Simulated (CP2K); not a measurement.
# C7H9N (2,3-Lutidine), step by step

We compute a geometry optimisation (singlet C7H9N, PM6), then energy and gradient (doublet C7H9N−, PM6), then a structure relaxation (doublet C7H9N−, PM6) of C7H9N. 

The calculation is run with CP2K 2026.2.

3 further runs of the same task are left out: 3 set aside as unsound or not needed.

**The experiment to reproduce.**

CRC Handbook of Chemistry and Physics quotes, for the gas at 298.15 K: heat of formation 16 kcal/mol.

The runs below are set against these values where they give the same quantity.

## (1) Starting point

C7H9N: 17 atoms, total charge 0, spin state singlet. SMILES: `Cc1cccnc1C`. The coordinates come from a GFN2-xTB relaxation. The run starts from this shape.

Some bond lengths: C1–C2 1.496 Å, C2–C3 1.387 Å, C3–C4 1.386 Å, C4–C5 1.384 Å, C5–N6 1.321 Å, C2–C7 1.402 Å, N6–C7 1.325 Å, C7–C8 1.497 Å, C1–H9 1.090 Å, C1–H10 1.087 Å, C1–H11 1.090 Å, C3–H12 1.082 Å, C4–H13 1.079 Å, C5–H14 1.082 Å, C8–H15 1.086 Å, C8–H16 1.089 Å. Some angles: C1–C2–C3 121.3°, C1–C2–C7 121.2°, C3–C2–C7 117.5°, C2–C3–C4 119.8°, C3–C4–C5 117.9°, C4–C5–N6 123.1°, C5–N6–C7 119.3°, C2–C7–N6 122.5°, C2–C7–C8 121.4°, N6–C7–C8 116.1°.

## (2) A geometry optimisation at PM6 (run 1)

gas.inp reads:

```
&GLOBAL
  PROJECT_NAME gas
  RUN_TYPE GEO_OPT
  PRINT_LEVEL LOW
&END GLOBAL

&FORCE_EVAL
  METHOD QS
  &DFT
    &QS
      METHOD PM6
      EPS_DEFAULT 1.0E-10
      &SE
        &COULOMB
          CUTOFF [angstrom] 50
          RC_RANGE [angstrom] 0
        &END COULOMB
        &EXCHANGE
          CUTOFF [angstrom] 50
          RC_RANGE [angstrom] 0
        &END EXCHANGE
      &END SE
    &END QS
    ! isolated system
    &POISSON
      PERIODIC NONE
      POISSON_SOLVER ANALYTIC
    &END POISSON
    ! SCF settings
    &SCF
      SCF_GUESS ATOMIC
      EPS_SCF 1.0E-06
      MAX_SCF 150
      &DIAGONALIZATION
        ALGORITHM STANDARD
      &END DIAGONALIZATION
      &MIXING
        METHOD DIRECT_P_MIXING
        ALPHA 0.4
      &END MIXING
    &END SCF
    &PRINT
      &MOMENTS
        PERIODIC F
        REFERENCE COM
        MAX_MOMENT 1
      &END MOMENTS
      &MULLIKEN OFF
      &END MULLIKEN
      &HIRSHFELD OFF
      &END HIRSHFELD
    &END PRINT
  &END DFT
  ! atoms, cell and kinds
  &SUBSYS
    &CELL
      ABC 12.9 12.2 13.1
      PERIODIC NONE
    &END CELL
    &COORD
      C      7.631540     4.851965     7.947215
      C      7.128510     5.801505     6.906725
      C      7.913380     6.164995     5.821855
      C      7.415160     7.045885     4.874925
      C      6.132480     7.532785     5.055735
      N      5.372650     7.198495     6.083865
      C      5.844850     6.357815     6.991945
      C      4.926330     6.029825     8.126985
      H      7.639720     5.328015     8.927375
      H      8.640820     4.522315     7.711985
      H      6.985060     3.977085     8.010445
      H      8.910840     5.759055     5.718315
      H      8.007690     7.342975     4.023535
      H      5.685510     8.222915     4.351885
      H      3.989160     6.561185     7.992205
      H      4.730430     4.959215     8.164415
      H      5.371810     6.323705     9.076465
    &END COORD
  &END SUBSYS
&END FORCE_EVAL

&MOTION
  &GEO_OPT
    OPTIMIZER BFGS
    MAX_ITER 100
    MAX_FORCE 4.5E-04
    RMS_FORCE 3.0E-04
  &END GEO_OPT
  &PRINT
    &TRAJECTORY
      &EACH
        GEO_OPT 1
      &END EACH
    &END TRAJECTORY
    &FORCES ON
      &EACH
        GEO_OPT 1
      &END EACH
    &END FORCES
    &RESTART OFF
    &END RESTART
    &RESTART_HISTORY OFF
    &END RESTART_HISTORY
  &END PRINT
&END MOTION
```

On the command line:

```bash
$ OMP_NUM_THREADS=1 cp2k.psmp gas.inp > gas.out
```

What it wrote:

```text
CP2K| version string:                                       CP2K version 2026.2
[...]
 GLOBAL| Method name                                                        CP2K
[...]
 GLOBAL| Run type                                                        GEO_OPT
[...]
                             - Atoms:                                         17
[...]
                             - Spherical basis functions:                     41
[...]
 Number of electrons:                                                         42
[...]
     1 P_Mix/Diag. 0.40E+00    0.0     0.80684946       -29.7944455457 -2.98E+01
[...]
  *** SCF run converged in    18 steps ***
[...]
 ENERGY| Total FORCE_EVAL ( QS ) energy [hartree]            -42.587843684802536
[...]
 OPT| Step number                                                              0
[...]
 OPT| Total energy [hartree]                                      -42.5878436848
[...]
 OPT| Step number                                                              6
[...]
 OPT| Total energy [hartree]                                      -42.5938220561
[...]
 OPT| Step number                                                              7
[...]
 OPT| Total energy [hartree]                                      -42.5938235398
[...]
 ***                    GEOMETRY OPTIMIZATION COMPLETED                      ***
[...]
    10 DIIS/Diag.  0.16E-06    0.0     0.00000050       -42.5938235398 -3.04E-12
  *** SCF run converged in    10 steps ***
  Core-core repulsion energy [eV]:                           4380.84332809955140
  Core Hamiltonian energy [eV]:                             -1841.97432990023185
  Two-electron integral energy [eV]:                        -7395.81176091692578
  Electronic energy [eV]:                                   -5539.88021035869497
  Total energy [eV]:                                        -1159.03688225914357
  Atomic reference energy [eV]:                              1159.69291561583350
  Heat of formation [kcal/mol]:                                15.12848979989592
[...]
 SE_DIPOLE| Moment [Debye]         -1.80883184       1.45495486      -0.87405647
 SE_DIPOLE| Derivative [a.u.]       0.00000000       0.00000000       0.00000000
 ENERGY| Total FORCE_EVAL ( QS ) energy [hartree]            -42.593823539771421
[...]
```

Wall time 0.49 s (1 thread of Arm Neoverse V1, shared host).

Steps, from the record of the run:

| step | energy from the first frame kept (eV) | largest force (eV/Å) |
| --- | --- | --- |
| 1 | 0.0000 | 0.4140 |
| 2 | -0.0121 | 0.1638 |
| 3 | -0.0138 | 0.1169 |
| 4 | -0.0142 | 0.0465 |
| 5 | -0.0143 | 0.0326 |
| 6 | -0.0143 | 0.0341 |
| 7 | -0.0144 | 0.0153 |
| 8 | -0.0144 | 0.0153 |

After the run. Some bond lengths: C1–C2 1.491 Å, C2–C3 1.399 Å, C3–C4 1.399 Å, C4–C5 1.401 Å, C5–N6 1.359 Å, C2–C7 1.423 Å, N6–C7 1.360 Å, C7–C8 1.495 Å, C1–H9 1.100 Å, C1–H10 1.098 Å, C1–H11 1.100 Å, C3–H12 1.089 Å, C4–H13 1.086 Å, C5–H14 1.095 Å, C8–H15 1.103 Å, C8–H16 1.098 Å. Some angles: C1–C2–C3 121.0°, C1–C2–C7 121.0°, C3–C2–C7 118.0°, C2–C3–C4 120.0°, C3–C4–C5 118.6°, C4–C5–N6 122.6°, C5–N6–C7 118.7°, C2–C7–N6 122.1°, C2–C7–C8 121.7°, N6–C7–C8 116.3°.

## (3) The doublet anion: energy and forces at PM6 (run 2)

mol.inp reads:

```
&GLOBAL
   PROJECT_NAME mol
   RUN_TYPE ENERGY_FORCE
   PRINT_LEVEL MEDIUM
&END GLOBAL

&FORCE_EVAL
   METHOD QUICKSTEP
   &DFT
      CHARGE -1
      MULTIPLICITY 2
      LSD T
      &QS
         METHOD PM6
         EPS_DEFAULT 1.0E-10
         &SE
            &COULOMB
               CUTOFF [angstrom] 50
               RC_RANGE [angstrom] 0
            &END COULOMB
            &EXCHANGE
               CUTOFF [angstrom] 50
               RC_RANGE [angstrom] 0
            &END EXCHANGE
         &END SE
      &END QS
      ! no periodic images
      &POISSON
         PERIODIC NONE
         POISSON_SOLVER ANALYTIC
      &END POISSON
      &SCF
         SCF_GUESS ATOMIC
         EPS_SCF 1.0E-06
         MAX_SCF 100
         ADDED_MOS 4
         &DIAGONALIZATION
            ALGORITHM STANDARD
         &END DIAGONALIZATION
         &MIXING
            METHOD DIRECT_P_MIXING
            ALPHA 0.4
         &END MIXING
      &END SCF
      ! extra output
      &PRINT
         &MOMENTS
            PERIODIC F
            REFERENCE COM
            MAX_MOMENT 1
         &END MOMENTS
         &MO ON
            ENERGIES T
            OCCUPATION_NUMBERS T
            NDIGITS 6
            &EACH
               QS_SCF 0
            &END EACH
            ADD_LAST NUMERIC
         &END MO
         &HIRSHFELD OFF
         &END HIRSHFELD
      &END PRINT
   &END DFT
   ! atoms, cell and kinds
   &SUBSYS
      &CELL
         ABC 13 12.3 13.1
         PERIODIC NONE
      &END CELL
      &COORD
         C      7.702226     4.893543     7.939545
         C      7.194793     5.840532     6.905408
         C      7.987427     6.205210     5.811891
         C      7.490136     7.094472     4.853267
         C      6.194087     7.600151     5.016649
         N      5.404394     7.263193     6.070282
         C      5.890036     6.399460     7.001646
         C      4.976457     6.068208     8.137537
         H      7.721052     5.362722     8.934352
         H      8.720820     4.542936     7.729201
         H      7.062295     4.001592     8.011071
         H      8.992754     5.799618     5.703267
         H      8.095660     7.385645     3.999524
         H      5.755619     8.298409     4.295451
         H      4.007246     6.586489     8.044762
         H      4.765490     4.991068     8.179977
         H      5.412722     6.366864     9.100476
      &END COORD
   &END SUBSYS
   &PRINT
      &FORCES ON
      &END FORCES
   &END PRINT
&END FORCE_EVAL
```

On the command line:

```bash
$ OMP_NUM_THREADS=1 cp2k.psmp -i mol.inp > mol.out 2>&1
```

What it wrote:

```text
CP2K| version string:                                       CP2K version 2026.2
 CP2K| Input file name                                                   mol.inp

[... 159 lines left out ...]
  Step     Update method      Time    Convergence         Total energy    Change
[... 109 lines left out ...]
  Total energy [eV]:                                        -1159.32100098299634
[... 2 lines left out ...]
  Heat of formation [kcal/mol]:                                 8.57655585944073
[... 5 lines left out ...]
 *  \___/     SCF run NOT converged. To continue the calculation regardless,   *
 *    |             please set the keyword IGNORE_CONVERGENCE_FAILURE.         *
[... 5 lines left out ...]
 ===== Routine Calling Stack =====

            4 scf_env_do_scf
            3 qs_energies
            2 qs_forces
            1 CP2K

Program received signal SIGABRT: Process abort signal.

Backtrace for this error:
#0  0x54c52490f957 in ???
#1  0x54c5451c4cac in __pthread_kill_implementation
#2  0x54c54516bfb7 in raise
#3  0x54c545155d37 in abort
#4  0x54c524fe2d83 in ???
#5  0x54c524fe4297 in ???
#6  0x54c525eb99ab in ???
#7  0x54c525ec3c7b in ???
#8  0x54c525d3555b in ???
#9  0x54c524bc4d13 in ???
#10  0x54c5249ba0cf in ???
#11  0x54c52529745f in ???
#12  0x54c525299d0b in ???
#13  0x54c5249b0db3 in ???
#14  0x54c5249aef13 in ???
#15  0x54c545156573 in __libc_start_call_main
#16  0x54c545156657 in __libc_start_main_impl
#17  0x54c5249af06f in ???
#18  0xffffffffffffffff in ???
```

It took 0.63 s on 1 thread of Arm Neoverse V1, shared host.

The iterations ended before the threshold was met.

## (4) The doublet anion: a geometry optimisation at PM6 (run 3)

job.inp reads:

```
&GLOBAL
   PROJECT job
   RUN_TYPE GEO_OPT
   PRINT_LEVEL LOW
&END

&FORCE_EVAL
   METHOD QS
   &DFT
      CHARGE -1
      MULTIPLICITY 2
      UNRESTRICTED_KOHN_SHAM T
      &QS
         METHOD PM6
         EPS_DEFAULT 1.0E-10
         &SE
            &COULOMB
               CUTOFF [angstrom] 50
               RC_RANGE [angstrom] 0
            &END
            &EXCHANGE
               CUTOFF [angstrom] 50
               RC_RANGE [angstrom] 0
            &END
         &END
      &END
      &POISSON
         PERIODIC NONE
         POISSON_SOLVER ANALYTIC
      &END
      # self-consistent field
      &SCF
         SCF_GUESS ATOMIC
         EPS_SCF 1.0E-06
         MAX_SCF 100
         ADDED_MOS 4
         &DIAGONALIZATION
            ALGORITHM STANDARD
         &END
         &MIXING
            METHOD DIRECT_P_MIXING
            ALPHA 0.4
         &END
      &END
      # extra output
      &PRINT
         &MOMENTS
            PERIODIC F
            REFERENCE COM
            MAX_MOMENT 1
         &END
         &MULLIKEN OFF
         &END
         &HIRSHFELD OFF
         &END
      &END
   &END
   &SUBSYS
      &CELL
         ABC 13 12.3 13.1
         PERIODIC NONE
      &END
      &COORD
         C      7.702226     4.893543     7.939545
         C      7.194793     5.840532     6.905408
         C      7.987427     6.205210     5.811891
         C      7.490136     7.094472     4.853267
         C      6.194087     7.600151     5.016649
         N      5.404394     7.263193     6.070282
         C      5.890036     6.399460     7.001646
         C      4.976457     6.068208     8.137537
         H      7.721052     5.362722     8.934352
         H      8.720820     4.542936     7.729201
         H      7.062295     4.001592     8.011071
         H      8.992754     5.799618     5.703267
         H      8.095660     7.385645     3.999524
         H      5.755619     8.298409     4.295451
         H      4.007246     6.586489     8.044762
         H      4.765490     4.991068     8.179977
         H      5.412722     6.366864     9.100476
      &END
   &END
&END

# ionic moves
&MOTION
   &GEO_OPT
      OPTIMIZER BFGS
      MAX_ITER 100
      MAX_FORCE 4.5E-04
      RMS_FORCE 3.0E-04
   &END
   &PRINT
      &TRAJECTORY
         &EACH
            GEO_OPT 1
         &END
      &END
      &FORCES ON
         &EACH
            GEO_OPT 1
         &END
      &END
      &RESTART OFF
      &END
      &RESTART_HISTORY OFF
      &END
   &END
&END
```

On the command line:

```bash
$ OMP_NUM_THREADS=1 cp2k.psmp -i job.inp -o job.out
```

What it wrote:

```text
CP2K| version string:                                       CP2K version 2026.2
 CP2K| Input file name                                                   job.inp

[... 87 lines left out ...]
  Step     Update method      Time    Convergence         Total energy    Change
[... 109 lines left out ...]
  Total energy [eV]:                                        -1159.32100098299634
[... 2 lines left out ...]
  Heat of formation [kcal/mol]:                                 8.57655585944073
[... 5 lines left out ...]
 *  \___/     SCF run NOT converged. To continue the calculation regardless,   *
 *    |             please set the keyword IGNORE_CONVERGENCE_FAILURE.         *
[... 5 lines left out ...]
 ===== Routine Calling Stack =====

            7 scf_env_do_scf
            6 qs_energies
            5 qs_forces
            4 cp_eval_at
            3 geoopt_bfgs
            2 cp_geo_opt
            1 CP2K

Program received signal SIGABRT: Process abort signal.

Backtrace for this error:
#0  0x5604c5e5f957 in ???
#1  0x5604e6714cac in __pthread_kill_implementation
#2  0x5604e66bbfb7 in raise
#3  0x5604e66a5d37 in abort
#4  0x5604c6532d83 in ???
#5  0x5604c6534297 in ???
#6  0x5604c74099ab in ???
#7  0x5604c7413c7b in ???
#8  0x5604c728555b in ???
#9  0x5604c6114d13 in ???
#10  0x5604c5f0a0cf in ???
#11  0x5604c79df98b in ???
#12  0x5604c86a14c3 in ???
#13  0x5604c79ded83 in ???
#14  0x5604c67e6f57 in ???
#15  0x5604c67e9d0b in ???
#16  0x5604c5f00db3 in ???
#17  0x5604c5efef13 in ???
#18  0x5604e66a6573 in __libc_start_call_main
#19  0x5604e66a6657 in __libc_start_main_impl
#20  0x5604c5eff06f in ???
#21  0xffffffffffffffff in ???
```

It took 0.58 s on 1 thread of Arm Neoverse V1, shared host.

The iterations ended before the threshold was met.

## (5) Summary of results

```
                           quantity                      value
run 1, PM6: total energy at the end               -42.59382 Eh
          run 1, PM6: dipole moment                     2.48 D
      run 1, PM6: heat of formation              15.1 kcal/mol
               doublet anion, run 2  no result (not converged)
               doublet anion, run 3  no result (not converged)
```

**Reading.** The optimisation (run 1, PM6) took 7 steps. The measured heat of formation at 298 K is 16.0 kcal/mol (CRC Handbook of Chemistry and Physics); the method is off by -0.9 kcal/mol. 2 of the 3 runs did not end normally.
